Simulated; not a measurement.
**CH5GaN2: single points with varied inputs**

How do the results and run time of CH5GaN2 respond when the settings are drawn wide?

The runs use an electronic-structure code, Gaussian basis; the settings change from run to run.

## (1) The molecule

An earlier PBE0-D4 in a triple-zeta def2 set relaxation fixed the geometry.

SMILES `N=[C](N)[GaH2]`, 9 atoms, charge 0, spin multiplicity 1.

Atoms are counted from 1 here; the program's logs count them from 0.

Bond lengths: N1–C2 1.280 Å, N1–H5 1.015 Å, C2–N3 1.366 Å, C2–Ga4 1.994 Å, N3–H6 1.003 Å, N3–H7 1.010 Å, Ga4–H8 1.568 Å, Ga4–H9 1.573 Å. Angles: C2–N1–H5 111.3°, N1–C2–N3 119.2°, N1–C2–Ga4 122.5°, N3–C2–Ga4 118.3°, C2–N3–H6 120.0°, C2–N3–H7 117.2°, H6–N3–H7 117.2°, C2–Ga4–H8 115.4°, C2–Ga4–H9 122.0°, H8–Ga4–H9 122.6°.

## (2) revPBE/cc-pVTZ-DK

in.yaml reads:

```yaml
crystal:
  periodic: [false, false, false]
  atoms:
    - {symbol: N, position_ang: [-0.235928, 0.505839, -1.598320]}
    - {symbol: C, position_ang: [0.147277, 0.250745, -0.403873]}
    - {symbol: N, position_ang: [1.293008, 0.827068, 0.065600]}
    - {symbol: Ga, position_ang: [-0.835516, -1.007111, 0.790513]}
    - {symbol: H, position_ang: [-1.068100, -0.023119, -1.839167]}
    - {symbol: H, position_ang: [1.474722, 0.850863, 1.051459]}
    - {symbol: H, position_ang: [1.707381, 1.555924, -0.497281]}
    - {symbol: H, position_ang: [-2.048735, -1.751252, 0.132980]}
    - {symbol: H, position_ang: [-0.434120, -1.208958, 2.298087]}
basis:
  gaussian: {orbitals: cc-pVTZ-DK}
hamiltonian: {xc: {name: revPBE}}
output: {forces: true}
```

Command:

```bash
$ dft run in.yaml --threads 2 --pin off --events-out ev --progress --plain --max-ram 4352MiB
```

What it wrote:

```text
Functional definition: revPBE
  name "revPBE"
  cite "Zhang & Yang, Phys. Rev. Lett. 80, 890 (1998) doi:10.1103/PhysRevLett.80.890"
  cite "Perdew, Burke & Ernzerhof, Phys. Rev. Lett. 77, 3865 (1996) doi:10.1103/PhysRevLett.77.3865"
  parameter kappa = 1.245
  parameter beta = 0.06672455060314922
  exchange = pbe_x(kappa = kappa, mu = beta*pi^2/3)
  correlation = pbe_c(beta = beta)
1191 factors; their error is unknown
mean field evaluation 1: about -56979.8893 eV, gradient 8.2e1 eV
mean field evaluation 2: about -56858.9235 eV, gradient 2.0e2 eV
mean field evaluation 4: about -56989.7062 eV, gradient 3.8e1 eV
mean field evaluation 8: about -56992.7457 eV, gradient 2.4e-1 eV
mean field evaluation 16: about -56992.7278 eV, gradient 5.3e-4 eV
mean field -56992.72775545 eV, -2094.4441139546 hartree, gradient 3.4e-5 eV, S^2 0.000000; 0 other end points of the search recorded, 0 dependent functions left out
the calculation of the forces begins
reference -56992.72781172 eV, -2094.4441160222 hartree; 28, 28 occupied and 175, 175 virtual orbitals, 1191 factors
Total energy: -56992.72781172 eV, -2094.4441160222 hartree
Relativity: scalar
Atom 0 at    -0.235928     0.505839    -1.598320 Å, force    -0.079343     0.414368    -0.970015 eV/Å
Atom 1 at     0.147277     0.250745    -0.403873 Å, force    -0.129078    -0.323617     0.572124 eV/Å
Atom 2 at     1.293008     0.827068     0.065600 Å, force     0.365929    -0.032270     0.133676 eV/Å
Atom 3 at    -0.835516    -1.007111     0.790513 Å, force    -0.045279    -0.100921     0.123978 eV/Å
Atom 4 at    -1.068100    -0.023119    -1.839167 Å, force    -0.304409    -0.201004    -0.114151 eV/Å
Atom 5 at     1.474722     0.850863     1.051459 Å, force     0.078627     0.023554     0.354343 eV/Å
Atom 6 at     1.707381     1.555924    -0.497281 Å, force     0.166878     0.280634    -0.183826 eV/Å
Atom 7 at    -2.048735    -1.751252     0.132980 Å, force    -0.041283    -0.027294    -0.010502 eV/Å
Atom 8 at    -0.434120    -1.208958     2.298087 Å, force    -0.012042    -0.033450     0.094373 eV/Å
Dipole moment:     0.116239     0.020242     0.416998 e Å
```

Wall time 1.5 s (2 threads of AMD EPYC 9R45, shared host); peak memory 0.25 GiB.

Largest force 1.058 eV/Å, dipole 2.08 D.

## (3) PBE/6-31G*

This run has atoms shaken by 0.15 Å, a grid of angular degree 11, relativity set to scalar.

in.yaml reads:

```yaml
crystal:
  periodic: [false, false, false]
  atoms:
    - {symbol: N, position_ang: [-0.481745, 0.522878, -1.741481]}
    - {symbol: C, position_ang: [0.211236, 0.474464, -0.439863]}
    - {symbol: N, position_ang: [1.095901, 0.736691, -0.141711]}
    - {symbol: Ga, position_ang: [-0.873108, -1.074697, 1.071654]}
    - {symbol: H, position_ang: [-1.291682, 0.326334, -1.696740]}
    - {symbol: H, position_ang: [1.144064, 0.826532, 0.859313]}
    - {symbol: H, position_ang: [1.747434, 1.646281, -0.620689]}
    - {symbol: H, position_ang: [-2.242761, -1.791711, 0.265864]}
    - {symbol: H, position_ang: [-0.379408, -1.341458, 2.441473]}
basis:
  gaussian: {orbitals: "6-31G*", final_grid: {core_spheres: 5, valence_spheres: 4, degree: 11}}
hamiltonian: {xc: {name: PBE}, pseudopotentials: {relativity: scalar}}
output: {forces: true}
```

The command is unchanged.

What it wrote:

```text
Functional definition: PBE
  name "PBE"
  cite "Perdew, Burke & Ernzerhof, Phys. Rev. Lett. 77, 3865 (1996) doi:10.1103/PhysRevLett.77.3865"
  parent pbe
  parameter kappa = 0.804
  parameter beta = 0.06672455060314922
  exchange = pbe_x(kappa = kappa, mu = beta*pi^2/3)
  correlation = pbe_c(beta = beta)
1139 factors; their error is unknown
mean field evaluation 1: about -56841.0293 eV, gradient 9.0e1 eV
mean field evaluation 2: about -56646.5211 eV, gradient 2.2e2 eV
mean field evaluation 4: about -56835.7201 eV, gradient 8.4e1 eV
mean field evaluation 8: about -56859.5604 eV, gradient 1.5e0 eV
mean field evaluation 16: about -56859.5044 eV, gradient 3.9e-3 eV
mean field -56859.50444481 eV, -2089.5482475903 hartree, gradient 4.6e-5 eV, S^2 0.000000; 1 other end points of the search recorded, 0 dependent functions left out
the calculation of the forces begins
reference -56859.50450475 eV, -2089.5482497933 hartree; 28, 28 occupied and 62, 62 virtual orbitals, 1139 factors
Total energy: -56859.50450475 eV, -2089.5482497933 hartree
Relativity: scalar
Atom 0 at    -0.481745     0.522878    -1.741481 Å, force    18.177830     4.142210     3.477225 eV/Å
Atom 1 at     0.211236     0.474464    -0.439863 Å, force   -60.267369   -18.767137   -24.404322 eV/Å
Atom 2 at     1.095901     0.736691    -0.141711 Å, force    55.713164    19.481025    19.574436 eV/Å
Atom 3 at    -0.873108    -1.074697     1.071654 Å, force    -1.438105     0.811355    -3.590496 eV/Å
Atom 4 at    -1.291682     0.326334    -1.696740 Å, force   -14.922794    -4.055000     1.386812 eV/Å
Atom 5 at     1.144064     0.826532     0.859313 Å, force     1.998270     0.144524     0.770108 eV/Å
Atom 6 at     1.747434     1.646281    -0.620689 Å, force    -0.999378    -1.871544     0.328168 eV/Å
Atom 7 at    -2.242761    -1.791711     0.265864 Å, force     1.116897     0.520365     0.857787 eV/Å
Atom 8 at    -0.379408    -1.341458     2.441473 Å, force     0.621484    -0.405799     1.600281 eV/Å
Dipole moment:     0.418639     0.157775     0.862377 e Å
```

Run time: 0.55 s. Hardware: 2 threads of AMD EPYC 9R45, shared host.

Largest force 67.675 eV/Å, dipole 4.67 D.

## (4) r2SCAN/cc-pVTZ

Set apart from the defaults: charge +1, multiplicity 2, atoms shaken by 0.08 Å, density fitting with cc-pVTZ-jkfit, a grid of angular degree 47, D3(BJ) with three-body dispersion.

in.yaml reads:

```yaml
crystal:
  periodic: [false, false, false]
  atoms:
    - {symbol: N, position_ang: [-0.192135, 0.485792, -1.630285]}
    - {symbol: C, position_ang: [-0.014674, 0.319689, -0.532123]}
    - {symbol: N, position_ang: [1.435363, 0.779772, -0.018736]}
    - {symbol: Ga, position_ang: [-0.825943, -1.023206, 0.736371]}
    - {symbol: H, position_ang: [-1.120057, -0.041621, -1.838700]}
    - {symbol: H, position_ang: [1.340825, 0.997676, 0.982294]}
    - {symbol: H, position_ang: [1.625872, 1.586094, -0.522040]}
    - {symbol: H, position_ang: [-2.162373, -1.833010, 0.308663]}
    - {symbol: H, position_ang: [-0.361480, -1.088258, 2.256876]}
basis:
  gaussian: {orbitals: cc-pVTZ, fitting: {mean_field: cc-pVTZ-jkfit}, final_grid: {core_spheres: 20, valence_spheres: 16, degree: 47}}
total_charge: 1
magnetization: {spin_polarized: true, initial_magnetization: 1}
hamiltonian: {xc: {name: r2SCAN}, dispersion: d3bjatm}
output: {forces: true}
```

The command is unchanged.

What it wrote:

```text
Functional definition: r2SCAN
  name "r2SCAN"
  cite "Furness, Kaplan, Ning, Perdew & Sun, J. Phys. Chem. Lett. 11, 8208 (2020) doi:10.1021/acs.jpclett.0c02405"
  cite "Furness, Kaplan, Ning, Perdew & Sun, J. Phys. Chem. Lett. 11, 9248 (2020) doi:10.1021/acs.jpclett.0c03077"
  parent r2scan
  parameter k0 = 0.174
  parameter k1 = 0.065
  parameter a1 = 4.9479
  exchange = r2scan_x(k0 = k0, k1 = k1, a1 = a1)
  correlation = r2scan_c
594 factors; integrals over basis functions are off by at most 7.4e-1 eV
mean field evaluation 1: about -56438.2379 eV, gradient 7.6e1 eV
mean field evaluation 2: about -56154.5643 eV, gradient 2.0e2 eV
mean field evaluation 4: about -56456.9307 eV, gradient 3.5e1 eV
mean field evaluation 8: about -56464.8732 eV, gradient 3.0e0 eV
mean field evaluation 16: about -56464.9408 eV, gradient 3.1e-3 eV
mean field evaluation 32: about -56464.5570 eV, gradient 3.4e0 eV
mean field -56464.94083775 eV, -2075.0483024759 hartree, gradient 1.9e-5 eV, S^2 0.760326; 2 other end points of the search recorded, 0 dependent functions left out
the calculation of the forces begins
reference -56464.94085352 eV, -2075.0483030553 hartree; 28, 27 occupied and 175, 176 virtual orbitals, 594 factors
Total energy: -56464.98535440 eV, -2075.0499384323 hartree
Atom 0 at    -0.192135     0.485792    -1.630285 Å, force    -5.625024    -0.859335   -10.987202 eV/Å
Atom 1 at    -0.014674     0.319689    -0.532123 Å, force     6.632232    -0.489710    11.305582 eV/Å
Atom 2 at     1.435363     0.779772    -0.018736 Å, force    -3.058924    -2.372755     1.903121 eV/Å
Atom 3 at    -0.825943    -1.023206     0.736371 Å, force    -1.663240    -1.222954     1.626588 eV/Å
Atom 4 at    -1.120057    -0.041621    -1.838700 Å, force     1.226643     1.753433    -1.294980 eV/Å
Atom 5 at     1.340825     0.997676     0.982294 Å, force     0.438250     0.053219    -0.316175 eV/Å
Atom 6 at     1.625872     1.586094    -0.522040 Å, force     0.766502     2.273564    -1.214533 eV/Å
Atom 7 at    -2.162373    -1.833010     0.308663 Å, force     0.916101     0.578049    -0.336516 eV/Å
Atom 8 at    -0.361480    -1.088258     2.256876 Å, force     0.367461     0.286488    -0.685884 eV/Å
Dipole moment:     0.095021     0.409255    -0.143663 e Å
```

Wall time 5.5 s (2 threads of AMD EPYC 9R45, shared host); peak memory 0.42 GiB.

Largest force 13.116 eV/Å, ⟨S²⟩ 0.760.

## (5) SPW92/cc-pVTZ-DK

This run has unrestricted orbitals, atoms shaken by 0.15 Å.

in.yaml reads:

```yaml
crystal:
  periodic: [false, false, false]
  atoms:
    - {symbol: N, position_ang: [-0.320860, 0.635181, -1.519654]}
    - {symbol: C, position_ang: [0.260297, 0.059705, -0.430519]}
    - {symbol: N, position_ang: [1.091532, 0.886364, -0.020862]}
    - {symbol: Ga, position_ang: [-0.551467, -0.899009, 0.780976]}
    - {symbol: H, position_ang: [-1.022197, -0.165826, -1.715830]}
    - {symbol: H, position_ang: [1.646227, 0.814069, 1.178049]}
    - {symbol: H, position_ang: [1.795603, 1.336799, -0.470891]}
    - {symbol: H, position_ang: [-2.170062, -2.008016, 0.054509]}
    - {symbol: H, position_ang: [-0.404810, -1.030030, 2.033066]}
basis:
  gaussian: {orbitals: cc-pVTZ-DK}
magnetization: {spin_polarized: true, initial_magnetization: 0}
hamiltonian: {xc: {name: SPW92}}
output: {forces: true}
```

Launched as before.

What it wrote:

```text
Functional definition: SPW92
  name "SPW92"
  cite "Dirac, Proc. Camb. Phil. Soc. 26, 376 (1930) doi:10.1017/S0305004100016108"
  cite "Slater, Phys. Rev. 81, 385 (1951) doi:10.1103/PhysRev.81.385"
  cite "Perdew & Wang, Phys. Rev. B 45, 13244 (1992) doi:10.1103/PhysRevB.45.13244"
  exchange = slater_x
  correlation = pw_c
1191 factors; their error is unknown
mean field evaluation 1: about -56856.0980 eV, gradient 6.3e1 eV
mean field evaluation 2: about -56680.5992 eV, gradient 1.5e2 eV
mean field evaluation 4: about -56869.5822 eV, gradient 1.8e1 eV
mean field evaluation 8: about -56871.5475 eV, gradient 8.3e-1 eV
mean field evaluation 16: about -56871.5293 eV, gradient 4.4e-3 eV
mean field -56871.52925787 eV, -2089.9901513197 hartree, gradient 2.0e-5 eV, S^2 0.000000; 0 other end points of the search recorded, 0 dependent functions left out
the calculation of the forces begins
reference -56871.52930068 eV, -2089.9901528930 hartree; 28, 28 occupied and 175, 175 virtual orbitals, 1191 factors
Total energy: -56871.52930068 eV, -2089.9901528930 hartree
Relativity: scalar
Atom 0 at    -0.320860     0.635181    -1.519654 Å, force    -1.536999    -4.464125     0.712089 eV/Å
Atom 1 at     0.260297     0.059705    -0.430519 Å, force    -3.355531     2.074929    -6.271374 eV/Å
Atom 2 at     1.091532     0.886364    -0.020862 Å, force     6.612553     2.111889    10.580644 eV/Å
Atom 3 at    -0.551467    -0.899009     0.780976 Å, force    -5.085286    -3.588161    -5.524554 eV/Å
Atom 4 at    -1.022197    -0.165826    -1.715830 Å, force     0.587905     1.347652    -0.747686 eV/Å
Atom 5 at     1.646227     0.814069     1.178049 Å, force    -2.143586    -0.270842    -4.220893 eV/Å
Atom 6 at     1.795603     1.336799    -0.470891 Å, force     2.045087     1.984638    -2.674418 eV/Å
Atom 7 at    -2.170062    -2.008016     0.054509 Å, force     1.994685     1.380269     0.779838 eV/Å
Atom 8 at    -0.404810    -1.030030     2.033066 Å, force     0.881171    -0.576250     7.366355 eV/Å
Dipole moment:     0.710033     0.093501     0.569326 e Å
```

Run time: 1.4 s. Hardware: 2 threads of AMD EPYC 9R45, shared host; peak memory 0.29 GiB.

Largest force 12.654 eV/Å, dipole 4.39 D, ⟨S²⟩ 0.000.

(Continued in part 2 of 2.)
